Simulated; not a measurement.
# ZnSe: the cost of one run

Computed with an electronic-structure code (DFT PBE, scalar-relativistic, plane waves, PAW, unless a step's input says otherwise).

2 further runs of the same task are left out: 2 set aside as unsound or not needed. Runs told in other sessions of the task aren't counted.

## (1) The starting structure

It takes space group F-43m (No. 216, cubic). The conventional cell has a = 5.732 Å, b = 5.732 Å, c = 5.732 Å, α = 90.00°, β = 90.00°, γ = 90.00°. Zn (site symmetry -43m) is surrounded by 4 Se at 2.48 Å. Around Se (site symmetry -43m) lie 4 Zn at 2.48 Å.

Structure file:

```cif
data_structure
_symmetry_space_group_name_H-M 'F-43m'
_symmetry_Int_Tables_number 216
_cell_length_a 5.7318
_cell_length_b 5.7318
_cell_length_c 5.7318
_cell_angle_alpha 90.000
_cell_angle_beta 90.000
_cell_angle_gamma 90.000
_cell_volume 188.31
loop_
_atom_site_label
_atom_site_type_symbol
_atom_site_symmetry_multiplicity
_atom_site_Wyckoff_symbol
_atom_site_fract_x
_atom_site_fract_y
_atom_site_fract_z
_atom_site_occupancy
Zn1 Zn 4 a 0.00000 0.00000 0.00000 1
Se1 Se 4 d 0.25000 0.75000 0.25000 1
```

It is built from the cell relaxed beforehand with the same method (23.54 Å³/atom).

## (2) Zero of energy

The cell is repeated 4 times, 8 atoms in all. Reference values: F = -35158.1483 eV; pressure 0.03 GPa; largest force 0.000 eV/Å; gap on the mesh 1.15 eV. It was computed beforehand with the settings of the runs below.

## (3) The scan: rattled cells

All atoms are moved at random with no net shift, in some cells together with a random strain.

## (4) rms move = 0.321 Å

Contents of input.yaml:

```yaml
crystal:
  lattice:
    - [6.2371028468, -0.0150656011, 0.1447493887]
    - [0.0150656011, -5.0826085806, 0.1722272158]
    - [-0.1447493887, 0.1722272158, -5.3929863675]
  atoms:
    - { symbol: Zn, position: [0.009668152, 0.0246353677, -0.0180604691] }
    - { symbol: Zn, position: [0.473472254, 0.5078214613, 0.004494949] }
    - { symbol: Zn, position: [0.5032714814, 0.0371055418, 0.5069871813] }
    - { symbol: Zn, position: [0.0045738456, 0.4570621161, 0.5259319555] }
    - { symbol: Se, position: [0.7253675721, 0.6732816941, 0.7338649583] }
    - { symbol: Se, position: [0.3043615064, 0.2206370739, 0.7663420421] }
    - { symbol: Se, position: [0.2538629505, 0.791336947, 0.2876752182] }
    - { symbol: Se, position: [0.725422238, 0.2881197983, 0.1927641647] }
basis:
  ecutwfc: 420
kpoints:
  mp_grid: { grid: [6, 6, 6] }
hamiltonian:
  xc: pbe
scf:
  occupations: { method: gaussian, width: 0.05 }
output:
  forces: true
  stress: true
  eigenvalues: true
```

Command:

```
$ dft run input.yaml --threads 2 --pin off --max-ram 5120MiB --backend cpu --events-out ev --progress --plain --runs-dir out
```

**Question.** How long does this run take on 2 threads of Arm Neoverse V2, shared host, and how much memory does it need?

About 91 s, with a peak of 1.1 GiB.
